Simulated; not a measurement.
# CoH (triplet): PBE, BLYP, r2SCAN, B97M-V, PBE0, B3LYP over vertical spin and charge gaps, def2-QZVPP

Aim: run CoH (triplet) with these functionals over vertical spin and charge gaps, and hold them against the top wave-function level at the same points.

Computed with an electronic-structure code, Gaussian basis. Level: def2-QZVPP, all electrons in the functionals.

The runs, in order: PBE, BLYP, r2SCAN, B97M-V, PBE0, B3LYP, at charge 0, triplet; charge 0, singlet; charge 0, quintet; charge 1, doublet; charge 1, quartet.

2 further runs of the same task are left out: 2 set aside as unsound or not needed.

## 1. What is computed

The geometry is a PBE0/def2-TZVP stationary point (not a proven minimum).

2 atoms, charge 0, spin multiplicity 3.

Atoms are counted from 1 here; the program's logs count them from 0.

Bond lengths: Co1–H2 1.524 Å.

No dispersion term is added; B97M-V holds VV10 nonlocal correlation. B3LYP takes the VWN-RPA correlation.

The geometry shown and the zero of energy belong to the point charge 0, triplet. The yardstick, UCCSD(T), and other wave-function levels (R restricted, U unrestricted, valence and pair active spaces) come from earlier runs.

## 2. PBE, charge 0, triplet

in.yaml

```yaml
crystal:
  periodic: [false, false, false]
  atoms:
    - {symbol: Co, position_ang: [0.000000, 0.000000, 0.000000]}
    - {symbol: H, position_ang: [0.000000, 0.000000, 1.524200]}
basis:
  gaussian: {orbitals: "def2-QZVPP.json"}
magnetization: {spin_polarized: true, initial_magnetization: 2}
hamiltonian: {xc: {name: PBE}}
output: {orbitals: {seedname: orbitals}}
```

The run is started by

```console
$ dft run in.yaml --threads 2 --pin off --events-out ev --progress --plain --max-ram 24576MiB --backend cuda --devices 0, --max-vram 18GiB
```

What it wrote (excerpt; [...] marks lines left out):

```text
Functional definition: PBE
  name "PBE"
  cite "Perdew, Burke & Ernzerhof, Phys. Rev. Lett. 77, 3865 (1996) doi:10.1103/PhysRevLett.77.3865"
  parent pbe
[...]
602 factors; their error is unknown
[...]
mean field -37636.47184364 eV, -1383.1148293369 hartree, gradient 2.7e-6 eV, S^2 2.021704; 19 other end points of the search recorded, 0 dependent functions left out
reference -37636.47188137 eV, -1383.1148307234 hartree; 15, 13 occupied and 115, 117 virtual orbitals, 602 factors
Total energy: -37636.47188137 eV, -1383.1148307234 hartree
```

Wall time 19 s (1 × H100 (card shared with other runs) with 2 threads of AMD EPYC 7R13, shared host); peak host memory 0.78 GiB.

From the report: ⟨S²⟩ of the determinant 2.022 (pure triplet: 2.00).

## 3. PBE, charge 0, singlet

in.yaml, as its differences from that of step 2:

```diff
@@ -7,3 +7,3 @@
   gaussian: {orbitals: "def2-QZVPP.json"}
-magnetization: {spin_polarized: true, initial_magnetization: 2}
+magnetization: {spin_polarized: true, initial_magnetization: 0}
 hamiltonian: {xc: {name: PBE}}
```

The command is unchanged.

What it wrote (excerpt; [...] marks lines left out):

```text
Functional definition: PBE
  name "PBE"
  cite "Perdew, Burke & Ernzerhof, Phys. Rev. Lett. 77, 3865 (1996) doi:10.1103/PhysRevLett.77.3865"
  parent pbe
[...]
602 factors; their error is unknown
[...]
mean field -37635.86819033 eV, -1383.0926454870 hartree, gradient 2.6e-6 eV, S^2 1.001877; 16 other end points of the search recorded, 0 dependent functions left out
reference -37635.86822773 eV, -1383.0926468612 hartree; 14, 14 occupied and 116, 116 virtual orbitals, 602 factors
Total energy: -37635.86822773 eV, -1383.0926468612 hartree
```

Wall time 25 s (1 × H100 (card shared with other runs) with 2 threads of AMD EPYC 7R13, shared host); peak host memory 0.77 GiB.

From the report: ⟨S²⟩ of the determinant 1.002 (pure singlet: 0.00). The determinant is far from a pure spin state, so its energy mixes those of several spin states (harmless only where they are near-degenerate, as at dissociation).

From charge 0, triplet: +0.604 eV.

## 4. PBE, charge 0, quintet

in.yaml, as its differences from that of step 3:

```diff
@@ -7,3 +7,3 @@
   gaussian: {orbitals: "def2-QZVPP.json"}
-magnetization: {spin_polarized: true, initial_magnetization: 0}
+magnetization: {spin_polarized: true, initial_magnetization: 4}
 hamiltonian: {xc: {name: PBE}}
```

The command is unchanged.

What it wrote (excerpt; [...] marks lines left out):

```text
Functional definition: PBE
  name "PBE"
  cite "Perdew, Burke & Ernzerhof, Phys. Rev. Lett. 77, 3865 (1996) doi:10.1103/PhysRevLett.77.3865"
  parent pbe
[...]
602 factors; their error is unknown
[...]
mean field -37635.12543212 eV, -1383.0653496262 hartree, gradient 3.3e-6 eV, S^2 6.002058; 13 other end points of the search recorded, 0 dependent functions left out
reference -37635.12547771 eV, -1383.0653513015 hartree; 16, 12 occupied and 114, 118 virtual orbitals, 602 factors
Total energy: -37635.12547771 eV, -1383.0653513015 hartree
```

Run time: 22 s. Hardware: 1 × H100 (card shared with other runs) with 2 threads of AMD EPYC 7R13, shared host; peak host memory 0.77 GiB.

From the report: ⟨S²⟩ of the determinant 6.002 (pure quintet: 6.00).

From charge 0, triplet: +1.346 eV.

## 5. PBE, charge 1, doublet

in.yaml, as its differences from that of step 4:

```diff
@@ -7,3 +7,4 @@
   gaussian: {orbitals: "def2-QZVPP.json"}
-magnetization: {spin_polarized: true, initial_magnetization: 4}
+total_charge: 1
+magnetization: {spin_polarized: true, initial_magnetization: 1}
 hamiltonian: {xc: {name: PBE}}
```

Launched as before.

What it wrote (excerpt; [...] marks lines left out):

```text
Functional definition: PBE
  name "PBE"
  cite "Perdew, Burke & Ernzerhof, Phys. Rev. Lett. 77, 3865 (1996) doi:10.1103/PhysRevLett.77.3865"
  parent pbe
[...]
602 factors; their error is unknown
[...]
mean field -37627.60897704 eV, -1382.7891249969 hartree, gradient 4.3e-6 eV, S^2 1.359836; 16 other end points of the search recorded, 0 dependent functions left out
reference -37627.60901303 eV, -1382.7891263196 hartree; 14, 13 occupied and 116, 117 virtual orbitals, 602 factors
Total energy: -37627.60901303 eV, -1382.7891263196 hartree
```

It took 39 s on 1 × H100 (card shared with other runs) with 2 threads of AMD EPYC 7R13, shared host; peak host memory 0.77 GiB.

From the report: ⟨S²⟩ of the determinant 1.360 (pure doublet: 0.75). The determinant is far from a pure spin state, so its energy mixes those of several spin states (harmless only where they are near-degenerate, as at dissociation).

From charge 0, triplet: +8.863 eV.

## 6. PBE, charge 1, quartet

in.yaml, as its differences from that of step 5:

```diff
@@ -8,3 +8,3 @@
 total_charge: 1
-magnetization: {spin_polarized: true, initial_magnetization: 1}
+magnetization: {spin_polarized: true, initial_magnetization: 3}
 hamiltonian: {xc: {name: PBE}}
```

Same command.

What it wrote (excerpt; [...] marks lines left out):

```text
Functional definition: PBE
  name "PBE"
  cite "Perdew, Burke & Ernzerhof, Phys. Rev. Lett. 77, 3865 (1996) doi:10.1103/PhysRevLett.77.3865"
  parent pbe
[...]
602 factors; their error is unknown
[...]
mean field -37628.13135620 eV, -1382.8083220768 hartree, gradient 1.3e-5 eV, S^2 3.754094; 13 other end points of the search recorded, 0 dependent functions left out
reference -37628.13139420 eV, -1382.8083234734 hartree; 15, 12 occupied and 115, 118 virtual orbitals, 602 factors
Total energy: -37628.13139420 eV, -1382.8083234734 hartree
```

It took 21 s on 1 × H100 (card shared with other runs) with 2 threads of AMD EPYC 7R13, shared host; peak host memory 0.87 GiB.

From the report: ⟨S²⟩ of the determinant 3.754 (pure quartet: 3.75).

From charge 0, triplet: +8.340 eV.

## 7. BLYP, charge 0, triplet

in.yaml

```yaml
crystal:
  periodic: [false, false, false]
  atoms:
    - {symbol: Co, position_ang: [0.000000, 0.000000, 0.000000]}
    - {symbol: H, position_ang: [0.000000, 0.000000, 1.524200]}
basis:
  gaussian: {orbitals: "def2-QZVPP.json"}
magnetization: {spin_polarized: true, initial_magnetization: 2}
hamiltonian: {xc: {name: BLYP}}
```

Launched as before.

What it wrote (excerpt; [...] marks lines left out):

```text
Functional definition: BLYP
  name "BLYP"
  cite "Becke, Phys. Rev. A 38, 3098 (1988) doi:10.1103/PhysRevA.38.3098"
  cite "Lee, Yang & Parr, Phys. Rev. B 37, 785 (1988) doi:10.1103/PhysRevB.37.785"
[...]
602 factors; their error is unknown
[...]
mean field -37645.30379710 eV, -1383.4393976401 hartree, gradient 5.6e-6 eV, S^2 2.023631; 14 other end points of the search recorded, 0 dependent functions left out
reference -37645.30403619 eV, -1383.4394064266 hartree; 15, 13 occupied and 115, 117 virtual orbitals, 602 factors
Total energy: -37645.30403619 eV, -1383.4394064266 hartree
```

Run time: 17 s. Hardware: 1 × H100 (card shared with other runs) with 2 threads of AMD EPYC 7R13, shared host; peak host memory 0.77 GiB.

From the report: ⟨S²⟩ of the determinant 2.024 (pure triplet: 2.00).

## 8. BLYP, charge 0, singlet

in.yaml, as its differences from that of step 7:

```diff
@@ -7,3 +7,3 @@
   gaussian: {orbitals: "def2-QZVPP.json"}
-magnetization: {spin_polarized: true, initial_magnetization: 2}
+magnetization: {spin_polarized: true, initial_magnetization: 0}
 hamiltonian: {xc: {name: BLYP}}
```

Launched as before.

What it wrote (excerpt; [...] marks lines left out):

```text
Functional definition: BLYP
  name "BLYP"
  cite "Becke, Phys. Rev. A 38, 3098 (1988) doi:10.1103/PhysRevA.38.3098"
  cite "Lee, Yang & Parr, Phys. Rev. B 37, 785 (1988) doi:10.1103/PhysRevB.37.785"
[...]
602 factors; their error is unknown
[...]
mean field -37644.69021048 eV, -1383.4168487477 hartree, gradient 3.9e-6 eV, S^2 1.001873; 17 other end points of the search recorded, 0 dependent functions left out
reference -37644.69045239 eV, -1383.4168576378 hartree; 14, 14 occupied and 116, 116 virtual orbitals, 602 factors
Total energy: -37644.69045239 eV, -1383.4168576378 hartree
```

Run time: 14 s. Hardware: 1 × H100 (card shared with other runs) with 2 threads of AMD EPYC 7R13, shared host; peak host memory 0.77 GiB.

From the report: ⟨S²⟩ of the determinant 1.002 (pure singlet: 0.00). The determinant is far from a pure spin state, so its energy mixes those of several spin states (harmless only where they are near-degenerate, as at dissociation).

From charge 0, triplet: +0.614 eV.

## 9. BLYP, charge 0, quintet

in.yaml, as its differences from that of step 8:

```diff
@@ -7,3 +7,3 @@
   gaussian: {orbitals: "def2-QZVPP.json"}
-magnetization: {spin_polarized: true, initial_magnetization: 0}
+magnetization: {spin_polarized: true, initial_magnetization: 4}
 hamiltonian: {xc: {name: BLYP}}
```

The command is unchanged.

What it wrote (excerpt; [...] marks lines left out):

```text
Functional definition: BLYP
  name "BLYP"
  cite "Becke, Phys. Rev. A 38, 3098 (1988) doi:10.1103/PhysRevA.38.3098"
  cite "Lee, Yang & Parr, Phys. Rev. B 37, 785 (1988) doi:10.1103/PhysRevB.37.785"
[...]
602 factors; their error is unknown
[...]
mean field -37643.80388490 eV, -1383.3842768834 hartree, gradient 2.9e-6 eV, S^2 6.002191; 15 other end points of the search recorded, 0 dependent functions left out
reference -37643.80413465 eV, -1383.3842860613 hartree; 16, 12 occupied and 114, 118 virtual orbitals, 602 factors
Total energy: -37643.80413465 eV, -1383.3842860613 hartree
```

Run time: 29 s. Hardware: 1 × H100 (card shared with other runs) with 2 threads of AMD EPYC 7R13, shared host; peak host memory 0.77 GiB.

From the report: ⟨S²⟩ of the determinant 6.002 (pure quintet: 6.00).

From charge 0, triplet: +1.500 eV.

## 10. BLYP, charge 1, doublet

in.yaml, as its differences from that of step 9:

```diff
@@ -7,3 +7,4 @@
   gaussian: {orbitals: "def2-QZVPP.json"}
-magnetization: {spin_polarized: true, initial_magnetization: 4}
+total_charge: 1
+magnetization: {spin_polarized: true, initial_magnetization: 1}
 hamiltonian: {xc: {name: BLYP}}
```

The command is unchanged.

What it wrote (excerpt; [...] marks lines left out):

```text
Functional definition: BLYP
  name "BLYP"
  cite "Becke, Phys. Rev. A 38, 3098 (1988) doi:10.1103/PhysRevA.38.3098"
  cite "Lee, Yang & Parr, Phys. Rev. B 37, 785 (1988) doi:10.1103/PhysRevB.37.785"
[...]
602 factors; their error is unknown
[...]
mean field -37636.41197769 eV, -1383.1126293039 hartree, gradient 9.7e-6 eV, S^2 1.350698; 17 other end points of the search recorded, 0 dependent functions left out
reference -37636.41222305 eV, -1383.1126383205 hartree; 14, 13 occupied and 116, 117 virtual orbitals, 602 factors
Total energy: -37636.41222305 eV, -1383.1126383205 hartree
```

It took 18 s on 1 × H100 (card shared with other runs) with 2 threads of AMD EPYC 7R13, shared host; peak host memory 0.77 GiB.

From the report: ⟨S²⟩ of the determinant 1.351 (pure doublet: 0.75). The determinant is far from a pure spin state, so its energy mixes those of several spin states (harmless only where they are near-degenerate, as at dissociation).

From charge 0, triplet: +8.892 eV.

## 11. BLYP, charge 1, quartet

in.yaml, as its differences from that of step 10:

```diff
@@ -8,3 +8,3 @@
 total_charge: 1
-magnetization: {spin_polarized: true, initial_magnetization: 1}
+magnetization: {spin_polarized: true, initial_magnetization: 3}
 hamiltonian: {xc: {name: BLYP}}
```

The command is unchanged.

What it wrote (excerpt; [...] marks lines left out):

```text
Functional definition: BLYP
  name "BLYP"
  cite "Becke, Phys. Rev. A 38, 3098 (1988) doi:10.1103/PhysRevA.38.3098"
  cite "Lee, Yang & Parr, Phys. Rev. B 37, 785 (1988) doi:10.1103/PhysRevB.37.785"
[...]
602 factors; their error is unknown
[...]
mean field -37636.89033805 eV, -1383.1302087229 hartree, gradient 1.2e-5 eV, S^2 3.753871; 20 other end points of the search recorded, 0 dependent functions left out
reference -37636.89058617 eV, -1383.1302178411 hartree; 15, 12 occupied and 115, 118 virtual orbitals, 602 factors
Total energy: -37636.89058617 eV, -1383.1302178411 hartree
```

It took 27 s on 1 × H100 (card shared with other runs) with 2 threads of AMD EPYC 7R13, shared host; peak host memory 0.77 GiB.

From the report: ⟨S²⟩ of the determinant 3.754 (pure quartet: 3.75).

From charge 0, triplet: +8.413 eV.

## 12. r2SCAN, charge 0, triplet

in.yaml

```yaml
crystal:
  periodic: [false, false, false]
  atoms:
    - {symbol: Co, position_ang: [0.000000, 0.000000, 0.000000]}
    - {symbol: H, position_ang: [0.000000, 0.000000, 1.524200]}
basis:
  gaussian: {orbitals: "def2-QZVPP.json"}
magnetization: {spin_polarized: true, initial_magnetization: 2}
hamiltonian: {xc: {name: r2SCAN}}
```

Launched as before.

What it wrote (excerpt; [...] marks lines left out):

```text
Functional definition: r2SCAN
  name "r2SCAN"
  cite "Furness, Kaplan, Ning, Perdew & Sun, J. Phys. Chem. Lett. 11, 8208 (2020) doi:10.1021/acs.jpclett.0c02405"
  cite "Furness, Kaplan, Ning, Perdew & Sun, J. Phys. Chem. Lett. 11, 9248 (2020) doi:10.1021/acs.jpclett.0c03077"
  parent r2scan
[...]
602 factors; their error is unknown
[...]
mean field -37642.46289813 eV, -1383.3349965287 hartree, gradient 9.7e-6 eV, S^2 2.039959; 12 other end points of the search recorded, 0 dependent functions left out
reference -37642.46291865 eV, -1383.3349972825 hartree; 15, 13 occupied and 115, 117 virtual orbitals, 602 factors
Total energy: -37642.46291865 eV, -1383.3349972825 hartree
```

Wall time 13 s (1 × H100 (card shared with other runs) with 2 threads of AMD EPYC 7R13, shared host); peak host memory 0.78 GiB.

From the report: ⟨S²⟩ of the determinant 2.040 (pure triplet: 2.00).

(Part 1 of 3 ends here.)
